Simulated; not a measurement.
# B6Au: from a guess to a relaxed structure, part 3 of 3

The task: take a trial cell of B6Au to zero force and stress.

DFT PBE, scalar-relativistic, plane waves, PAW. The steps go on from the part before.

**4. Final relaxation**

The end of the coarse run is made exact in the group found at a tolerance of 0.06 Å and reduced to its primitive cell.

Input file input.yaml:

```yaml
crystal:
  lattice:
    - [-2.841005725, 2.841005725, 2.841005725]
    - [2.841005725, -2.841005725, 2.841005725]
    - [2.841005725, 2.841005725, -2.841005725]
  atoms:
    - { symbol: B, position: [0.0, 0.3638153712, 0.3638153712] }
    - { symbol: B, position: [0.0, 0.6361846288, 0.6361846288] }
    - { symbol: B, position: [0.3638153712, 0.0, 0.3638153712] }
    - { symbol: B, position: [0.6361846288, 0.0, 0.6361846288] }
    - { symbol: B, position: [0.3638153712, 0.3638153712, 0.0] }
    - { symbol: B, position: [0.6361846288, 0.6361846288, 0.0] }
    - { symbol: Au, position: [0.0, 0.0, 0.0] }
basis:
  ecutwfc: 420
kpoints:
  mp_grid: { grid: [10, 10, 10] }
hamiltonian:
  xc: pbe
scf:
  occupations: { method: gaussian, width: 0.1 }
output:
  forces: true
  stress: true
  eigenvalues: true
relax:
  adjacent_minimum: "off"
  f_tol: 0.01
  max_steps: 80
  cell: { stress_tol: 0.05 }
```

Command:

```sh
> dft run input.yaml --threads 1 --pin off --max-ram 2048MiB --backend cpu --events-out ev --progress --plain --runs-dir out
```

Log:

```text
Warning: RAYON_NUM_THREADS=1 ignored (pool sized by the plan → 1); use --threads N
Engine: dft, aarch64-unknown-linux-gnu
Pseudopotentials: kind: paw
Pseudopotential: B, paw, valence charge 3, recommended cutoff 420 eV (normal), B.paw
Pseudopotential: Au, paw, valence charge 19, recommended cutoff 420 eV (normal), Au.paw
Functional definition: PBE
  parameter kappa = 0.804
  parameter beta = 0.06672455060314922
  exchange = pbe_x(kappa = kappa, mu = beta*pi^2/3)
  correlation = pbe_c(beta = beta)
Crystal: 7 atoms, lattice volume = 91.723 Å³
Basis set: ecut = 420 eV, 1865 PW (Γ), exchange–correlation on 72×72×72 points (8 copies of the dense FFT grid, shifted against one another)
Bands: 26, of which v1, the nominal top of the filled ones, is band 19 counted from 1 (18 counted from 0)
Symmetry: 48 space group operations
Space group: Im-3m (ITA 229), of the structure as read, at distance tolerance 4.5e-5 Å
k-points: 47 of 1000
Non-local potential: B, projectors of the file, l = 0: 2, l = 1: 2, l = 2: 1
Non-local potential: Au, projectors of the file, l = 0: 3, l = 1: 2, l = 2: 2, l = 3: 1
PAW form: soft (Blöchl's): semilocal exchange-correlation on the pseudo side does not see the compensation charge
PAW one-centre angular grid: B, 110 points (default); XC on 64 Gauss nodes
PAW one-centre angular grid: Au, 590 points (default); XC on 64 Gauss nodes
Initial density: superposition of atomic densities (neutral atoms: chi_scale 0, normalization atom), corrected by the library's trained network
Initial wavefunctions: pseudopotential atomic-orbital guess
Functional: x = pbe(κ = 0.804, μ = 0.2195149727645171), c = pbe(β = 0.06672455060314922)
SCF iter   1: F=—  HF=-14073.673804 eV  |F-HF|=—  |Δ(HF+E_count)|=         —  Δρ=6.01e-3  dr2=3.36e-2  ethr=1.77e-3  ⟨swp⟩=5.9  Hψ=5490  notcnv=0
preconditioner: auto → Kerker (q_TF=auto, 2.345 Å⁻¹)  [metal: Δε(μ)=0.019 eV  Ē_g=8.700 eV  σ=0.100 eV  W_gap=0.10  n_scr=18 (ndim 8)  ℏωp=20.9 eV  f_vac=0.000  D(μ)=1.99/eV (n_scr^D=12)]
SCF iter   2: F=—  HF=-14073.674053 eV  |F-HF|=—  |Δ(HF+E_count)|=   2.50e-4  Δρ=3.53e-3  dr2=1.11e-2  ethr=9.08e-5  ⟨swp⟩=1.2  Hψ=1616  notcnv=0
SCF iter   3: F=—  HF=-14073.675305 eV  |F-HF|=—  |Δ(HF+E_count)|=   1.25e-3  Δρ=6.70e-4  dr2=5.31e-4  ethr=3.00e-5  ⟨swp⟩=2.4  Hψ=1754  notcnv=0
SCF iter   4: F=—  HF=-14073.675471 eV  |F-HF|=—  |Δ(HF+E_count)|=   1.66e-4  Δρ=1.93e-4  dr2=5.57e-5  ethr=1.43e-6  ⟨swp⟩=2.3  Hψ=1832  notcnv=0
SCF iter   5: F=—  HF=-14073.675498 eV  |F-HF|=—  |Δ(HF+E_count)|=   2.61e-5  Δρ=3.47e-5  dr2=1.27e-6  ethr=1.51e-7  ⟨swp⟩=2.1  Hψ=1724  notcnv=0
SCF iter   6: F=-14073.675498 eV  HF=-14073.675498 eV  |F-HF|=1.68e-8  |Δ(HF+E_count)|=   7.75e-7  Δρ=6.88e-6  dr2=4.19e-8  ethr=2.70e-10  ⟨swp⟩=9.6  Hψ=6471  notcnv=0
SCF 1 converged in 6 iterations: F = -14073.675498 eV  dr2 = 4.19e-8
relax step   1: F+E_penalty+E_count = -14073.67549837 eV  Δ(F+E_penalty+E_count) = +0.000e0 eV  max|allowed force component| = 3.947e-2 eV/Å  Δτ_max = 0.0000 Å  P = -0.391 GPa  Ω = 91.723 Å³  (6 SCF iters, dr2 threshold 1.00e-7 eV, accepted)
Crystal: 7 atoms, lattice volume = 91.490 Å³
Basis set: ecut = 420 eV, 1745 PW (Γ), exchange–correlation on 72×72×72 points (8 copies of the dense FFT grid, shifted against one another)
Initial density: handed on by an earlier stage of this run
Initial wavefunctions: those handed on with the density
iter 1 solved again at ethr=9.97e-7 eV; its pass at ethr=3.10e-3 eV (dr2=3.69e-4 eV) is discarded
SCF iter   1: F=—  HF=-14073.676184 eV  |F-HF|=—  |Δ(HF+E_count)|=         —  Δρ=5.35e-4  dr2=4.39e-4  ethr=9.97e-7  ⟨swp⟩=3.0  Hψ=5907  notcnv=0
preconditioner: auto → Kerker (q_TF=auto, 2.346 Å⁻¹)  [metal: Δε(μ)=0.018 eV  Ē_g=8.682 eV  σ=0.100 eV  W_gap=0.10  n_scr=18 (ndim 8)  ℏωp=20.9 eV  f_vac=0.000  D(μ)=1.92/eV (n_scr^D=12)]
SCF iter   2: F=—  HF=-14073.676099 eV  |F-HF|=—  |Δ(HF+E_count)|=   8.52e-5  Δρ=2.74e-4  dr2=1.24e-4  ethr=9.97e-7  ⟨swp⟩=1.4  Hψ=1276  notcnv=0
SCF iter   3: F=—  HF=-14073.676066 eV  |F-HF|=—  |Δ(HF+E_count)|=   3.25e-5  Δρ=4.88e-5  dr2=5.47e-6  ethr=3.35e-7  ⟨swp⟩=2.0  Hψ=1610  notcnv=0
iter 4 did not close the SCF: its close was put off for the readings that it lacked (scf_convergence_deferred on its scf_iter line)
SCF iter   4: F=-14073.676065 eV  HF=-14073.676065 eV  |F-HF|=6.81e-8  |Δ(HF+E_count)|=   1.43e-6  Δρ=1.75e-5  dr2=3.73e-7  ethr=1.48e-8  ⟨swp⟩=2.0  Hψ=1720  notcnv=0
iter 5 did not close the SCF: its close was put off for the readings that it lacked (scf_convergence_deferred on its scf_iter line)
SCF iter   5: F=-14073.676065 eV  HF=-14073.676065 eV  |F-HF|=4.43e-9  |Δ(HF+E_count)|=   1.75e-8  Δρ=4.74e-6  dr2=1.85e-8  ethr=1.01e-9  ⟨swp⟩=2.3  Hψ=1866  notcnv=0
SCF iter   6: F=-14073.676065 eV  HF=-14073.676065 eV  |F-HF|=4.26e-10  |Δ(HF+E_count)|=   8.63e-9  Δρ=9.03e-7  dr2=6.93e-10  ethr=4.99e-11  ⟨swp⟩=2.7  Hψ=4564  notcnv=0
SCF 2 converged in 6 iterations: F = -14073.676065 eV  dr2 = 6.93e-10
relax step   2: F+E_penalty+E_count = -14073.67606494 eV  Δ(F+E_penalty+E_count) = -5.666e-4 eV  max|allowed force component| = 1.963e-2 eV/Å  Δτ_max = 0.0002 Å  P = -0.040 GPa  Ω = 91.490 Å³  energy of the carried Pulay correction = +2.258e-4 eV  (6 SCF iters, dr2 threshold 3.82e-7 eV, accepted)
Crystal: 7 atoms, lattice volume = 91.469 Å³
iter 1 solved again at ethr=2.31e-8 eV; its pass at ethr=3.10e-3 eV (dr2=8.56e-6 eV) is discarded
SCF iter   1: F=—  HF=-14073.676099 eV  |F-HF|=—  |Δ(HF+E_count)|=         —  Δρ=9.58e-5  dr2=9.19e-6  ethr=2.31e-8  ⟨swp⟩=1.3  Hψ=5331  notcnv=0
preconditioner: auto → Kerker (q_TF=auto, 2.346 Å⁻¹)  [metal: Δε(μ)=0.018 eV  Ē_g=8.686 eV  σ=0.100 eV  W_gap=0.10  n_scr=18 (ndim 8)  ℏωp=20.9 eV  f_vac=0.000  D(μ)=1.92/eV (n_scr^D=12)]
SCF iter   2: F=—  HF=-14073.676103 eV  |F-HF|=—  |Δ(HF+E_count)|=   3.87e-6  Δρ=5.38e-5  dr2=3.14e-6  ethr=2.31e-8  ⟨swp⟩=1.0  Hψ=1222  notcnv=0
SCF iter   3: F=—  HF=-14073.676102 eV  |F-HF|=—  |Δ(HF+E_count)|=   1.00e-6  Δρ=5.73e-6  dr2=2.87e-8  ethr=8.49e-9  ⟨swp⟩=2.0  Hψ=1693  notcnv=0
iter 4 did not close the SCF: its close was put off for the readings that it lacked (scf_convergence_deferred on its scf_iter line)
SCF iter   4: F=-14073.676102 eV  HF=-14073.676102 eV  |F-HF|=1.74e-9  |Δ(HF+E_count)|=   1.20e-9  Δρ=1.57e-6  dr2=4.36e-9  ethr=7.75e-11  ⟨swp⟩=2.2  Hψ=1939  notcnv=0
iter 5 did not close the SCF: its close was put off for the readings that it lacked (scf_convergence_deferred on its scf_iter line)
SCF iter   5: F=-14073.676102 eV  HF=-14073.676102 eV  |F-HF|=8.19e-11  |Δ(HF+E_count)|=  2.35e-10  Δρ=5.89e-7  dr2=3.57e-10  ethr=1.18e-11  ⟨swp⟩=2.1  Hψ=1815  notcnv=0
SCF iter   6: F=-14073.676102 eV  HF=-14073.676102 eV  |F-HF|=1.46e-11  |Δ(HF+E_count)|=  4.18e-11  Δρ=1.71e-7  dr2=2.42e-11  ethr=1.00e-12  ⟨swp⟩=1.3  Hψ=3758  notcnv=0
SCF 3 converged in 6 iterations: F = -14073.676102 eV  dr2 = 2.42e-11
relax step   3: F+E_penalty+E_count = -14073.67610186 eV  Δ(F+E_penalty+E_count) = -3.692e-5 eV  max|allowed force component| = 1.582e-3 eV/Å  Δτ_max = 0.0003 Å  P = -0.001 GPa  Ω = 91.469 Å³  energy of the carried Pulay correction = +2.463e-4 eV  (6 SCF iters, dr2 threshold 2.41e-8 eV, accepted)
Initial wavefunctions: pseudopotential atomic-orbital guess (no wavefunctions were taken with the density)
iter 1 solved again at ethr=2.18e-7 eV; its pass at ethr=3.10e-3 eV (dr2=8.08e-5 eV) is discarded
SCF iter   1: F=—  HF=-14073.675838 eV  |F-HF|=—  |Δ(HF+E_count)|=         —  Δρ=6.57e-6  dr2=5.27e-9  ethr=2.18e-7  ⟨swp⟩=3.1  Hψ=8525  notcnv=0
eigensolver tolerance schedule: the retry pair's looser diagonalisation over-reported the residual by 15324.24 of it (diagonalisation noise at an unbounded share of the residual, at the tolerance the schedule requests for it); recorded, not acted on — ethr = c·dr2/N_el stays at c = 1.0e-1
preconditioner: auto → Kerker (q_TF=auto, 2.346 Å⁻¹)  [metal: Δε(μ)=0.018 eV  Ē_g=8.687 eV  σ=0.100 eV  W_gap=0.10  n_scr=18 (ndim 8)  ℏωp=20.9 eV  f_vac=0.000  D(μ)=1.92/eV (n_scr^D=12)]
SCF iter   2: F=—  HF=-14073.675842 eV  |F-HF|=—  |Δ(HF+E_count)|=   4.19e-6  Δρ=3.71e-6  dr2=1.62e-9  ethr=1.42e-11  ⟨swp⟩=3.2  Hψ=2732  notcnv=0
SCF iter   3: F=—  HF=-14073.675842 eV  |F-HF|=—  |Δ(HF+E_count)|=   9.08e-9  Δρ=5.56e-7  dr2=1.21e-10  ethr=4.37e-12  ⟨swp⟩=2.0  Hψ=2099  notcnv=0
iter 4 did not close the SCF: its close was put off for the readings that it lacked (scf_convergence_deferred on its scf_iter line)
SCF iter   4: F=-14073.675842 eV  HF=-14073.675842 eV  |F-HF|=1.09e-11  |Δ(HF+E_count)|=  1.60e-10  Δρ=1.72e-7  dr2=2.24e-11  ethr=1.00e-12  ⟨swp⟩=1.0  Hψ=1222  notcnv=0
iter 5 did not close the SCF: its close was put off for the readings that it lacked (scf_convergence_deferred on its scf_iter line)
SCF iter   5: F=-14073.675842 eV  HF=-14073.675842 eV  |F-HF|=5.46e-12  |Δ(HF+E_count)|=    0.00e0  Δρ=6.66e-8  dr2=4.92e-12  ethr=1.00e-12  ⟨swp⟩=1.0  Hψ=1222  notcnv=0
iter 6 did not close the SCF: its close was put off for the readings that it lacked (scf_convergence_deferred on its scf_iter line)
SCF iter   6: F=-14073.675842 eV  HF=-14073.675842 eV  |F-HF|=3.64e-12  |Δ(HF+E_count)|=  3.64e-12  Δρ=1.77e-8  dr2=5.18e-13  ethr=1.00e-12  ⟨swp⟩=1.0  Hψ=1222  notcnv=0
iter 7 did not close the SCF: its close was put off for the readings that it lacked (scf_convergence_deferred on its scf_iter line)
SCF iter   7: F=-14073.675842 eV  HF=-14073.675842 eV  |F-HF|=1.82e-12  |Δ(HF+E_count)|=  3.64e-12  Δρ=2.36e-9  dr2=1.10e-14  ethr=1.00e-12  ⟨swp⟩=1.0  Hψ=1222  notcnv=0
SCF iter   8: F=-14073.675842 eV  HF=-14073.675842 eV  |F-HF|=1.82e-12  |Δ(HF+E_count)|=  3.64e-12  Δρ=5.22e-10  dr2=2.00e-16  ethr=1.00e-12  ⟨swp⟩=2.8  Hψ=3533  notcnv=0
SCF 4 converged in 8 iterations: F = -14073.675842 eV  dr2 = 2.00e-16
relax step   4: F+E_penalty+E_count = -14073.67584234 eV  Δ(F+E_penalty+E_count) = +2.595e-4 eV  max|allowed force component| = 1.569e-3 eV/Å  Δτ_max = 0.0000 Å  P = -0.003 GPa  Ω = 91.469 Å³  stress off target by 2.85e-3 GPa  SCF on the basis re-selected at this cell (its energy is not comparable with the rows above)  (8 SCF iters)
basis re-selected at this cell: Δ(F+E_penalty+E_count) = +2.595e-4 eV, ΔP = -0.002 GPa vs the last step (what re-selecting the basis moved, of the pressure what is left beyond the Pulay correction that the steps carried, after the strain that the cell walked since its last selection, with what the two solves' SCF thresholds leave and, on support functions, any second-order correction that the steps lacked; it is no measure of the basis error at this ecutwfc). This SCF's stress stands 2.85e-3 GPa from its target on what of the cell is left free (relax.cell.stress_tol is 5.00e-2 GPa) and its largest allowed force component is 1.57e-3 eV/Å (relax.f_tol is 1.00e-2 eV/Å): within both
SCF converged after 8 iterations
Free energy (F): -14073.675842 eV
Harris-Foulkes:  -14073.675842 eV  (|F-HF|=1.82e-12)
Internal energy: -14073.666256 eV  (E = F + TS)
E sigma→0 (E₀):  -14073.671049 eV
Entropy (-TS):   -0.009586 eV (-1.369 meV/atom)
Fermi energy:    7.278828 eV
--- Per-component energies (eV) ---
  E_band       = -474.253349
  E_kinetic    = 853.631218
  E_local      = -3559.882241  (includes V_loc(G=0)·N_el)
  E_nonlocal   = 145.260550
  E_hartree    = 1471.788214
  E_xc         = -408.903193
  E_vxc        = -488.359525  (∫ρ·V_xc dr)
  E_paw        = -10172.103777  (= ΣΔE_a)
  E_vpaw       = -368.481242  (= ΣTr[D̂ρ^β])
  E_aug_tail   = 0.001464  (compensation charges beyond the density's cutoff)
  E_ewald      = -2403.458492
  E_smearing   = -0.009586  (= −TS)
  E_closure    = 0.000000  (closes the sum)
  Σ components = -14073.675842   (vs F -14073.675842, Δ=0.00e0)
--- Forces (eV/Å), atoms counted from 1 ---
  atom   1  B     -0.00156864    -0.00000000     0.00000000
  atom   2  B      0.00156864    -0.00000000     0.00000000
  atom   3  B     -0.00000000    -0.00156864    -0.00000000
  atom   4  B     -0.00000000     0.00156864     0.00000000
  atom   5  B      0.00000000     0.00000000    -0.00156864
  atom   6  B     -0.00000000     0.00000000     0.00156864
  atom   7  Au     0.00000000    -0.00000000     0.00000000
  max |Σ_I F_I| component: 1.45e-17 eV/Å
--- Stress (GPa, compression-positive) ---
       -0.002847      -0.000000      -0.000000
       -0.000000      -0.002847       0.000000
       -0.000000       0.000000      -0.002847
  P = ⅓ Tr σ = -0.0028 GPa (-0.028 kbar)
--- Band table (eV; the first three rows and the last of 47) ---
  k-point 0: bands = ["-101.1816", "-52.5284", "-52.5284", "-52.5284", "-4.1412", "-1.5441", "-1.5441", "0.3936", "0.3936", "0.3936", "1.0400", "1.0400", "1.2951", "3.5810", "3.5810", "3.5810", "4.8866", "4.8866", "4.8866", "9.6898", "9.6898", "9.6898", "9.7034", "9.7034", "9.7034", "13.4149"]
  k-point 1: bands = ["-101.1816", "-52.5284", "-52.5284", "-52.5284", "-4.0648", "-1.5647", "-1.5355", "0.3678", "0.3688", "0.4098", "0.8807", "0.9141", "1.1294", "3.5230", "3.7512", "3.7751", "4.9152", "5.0126", "5.0591", "9.5089", "9.5704", "9.6869", "9.8168", "9.8920", "9.9057", "13.1453"]
  k-point 2: bands = ["-101.1816", "-52.5284", "-52.5284", "-52.5284", "-3.8380", "-1.6225", "-1.5095", "0.1224", "0.3025", "0.4545", "0.4802", "0.6312", "0.9927", "3.3741", "4.1323", "4.1543", "4.9870", "5.3848", "5.5439", "9.1363", "9.2335", "9.8377", "10.1510", "10.2586", "10.3856", "12.4825"]
  k-point 46: bands = ["-101.1816", "-52.5284", "-52.5284", "-52.5284", "-2.3533", "-2.3533", "-1.6307", "0.0777", "0.0777", "0.5683", "0.5683", "0.5683", "1.5936", "1.5936", "1.5936", "2.3774", "6.7174", "6.7174", "6.7174", "10.2033", "10.2033", "10.2033", "11.4722", "11.4722", "11.4722", "12.4903"]
--- Relaxed structure (3 steps of the walk, 3 accepted, 1 SCFs on fresh bases) ---
  F+E_penalty+E_count = -14073.67584234 eV   max|allowed force component| = 1.569e-3 eV/Å   (the final SCF, on the basis selected at the relaxed cell)
  cell:  # Å, volume = 91.4686 Å³
    - [-2.838381010240008, 2.838381010240008, 2.838381010240008]
    - [2.838381010240008, -2.838381010240008, 2.838381010240008]
    - [2.838381010240008, 2.838381010240008, -2.838381010240008]
  atoms:
    - { symbol: B, position: [-5.451802623199064e-21, 0.3638865227577805, 0.3638865227577805] }
    - { symbol: B, position: [-5.451802623199098e-21, 0.6361134772422197, 0.6361134772422197] }
    - { symbol: B, position: [0.3638865227577805, -1.3629506557997158e-21, 0.3638865227577805] }
    - { symbol: B, position: [0.6361134772422197, -1.3629506557996897e-21, 0.6361134772422197] }
    - { symbol: B, position: [0.3638865227577805, 0.3638865227577805, -1.3629506557998353e-21] }
    - { symbol: B, position: [0.6361134772422197, 0.6361134772422197, -1.3629506557998734e-21] }
    - { symbol: Au, position: [-5.4518026231991176e-21, -1.3629506557997514e-21, -1.3629506557997676e-21] }
```

Wall time 26 s (1 thread of Arm Neoverse V2, shared host); peak memory 0.41 GiB.

The steps of the relaxation:

| step | energy from step 1 (eV/cell) | largest force component (eV/Å) | pressure (GPa) | volume (Å³) |
| --- | --- | --- | --- | --- |
| 1 | 0.0000 | 0.0395 | -0.39 | 91.72 |
| 2 | -0.0006 | 0.0196 | -0.04 | 91.49 |
| 3 | -0.0006 | 0.0016 | 0.00 | 91.47 |
| 4 | -0.0003 | 0.0016 | 0.00 | 91.47 |

Step 1 is the start. Step 4 repeats the geometry before it on a plane-wave basis chosen anew for that cell, so its energy need not be comparable with the rows above.

Lengths and angles in the start's conventional setting:

|  | before | after | change |
| --- | --- | --- | --- |
| a (Å) | 5.682 | 5.677 | -0.1 % |
| b (Å) | 5.682 | 5.677 | -0.1 % |
| c (Å) | 5.682 | 5.677 | -0.1 % |
| volume (Å³/atom) | 13.10 | 13.07 | -0.3 % |
| shortest distance (Å) | 1.548 | 1.545 | -0.1 % |
| space group (0.01 Å) | Im-3m | Im-3m | same |

The run keeps the 48 symmetry operations of the start, so it could not have lowered the symmetry.

**5. What came out**

What follows sums up all 3 parts. Changes of volume or cell count from the first structure of part 1.

```
                              quantity                                                                      value
symmetry at the end (tolerance 0.05 Å)                                                space group Im-3m (No. 229)
                     conventional cell  a = 5.677 Å, b = 5.677 Å, c = 5.677 Å, α = 90.00°, β = 90.00°, γ = 90.00°
                                volume                                                              13.07 Å³/atom
              energy over the elements                                                              +1.59 eV/atom
                       gap on the mesh                                                               none (metal)
```

What this shows: The space group Im-3m (No. 229) is kept, and the volume per atom grows by 3.2 % from the first guess. The formation energy is positive, so the separate elements lie lower. No finished test with a distortion of lower symmetry is shown, so the end may be a saddle point. Spin-orbit coupling is left out for Au. Where forces pass 15 eV/Å atoms stand far too close, the PAW spheres overlap strongly and those numbers are rough.
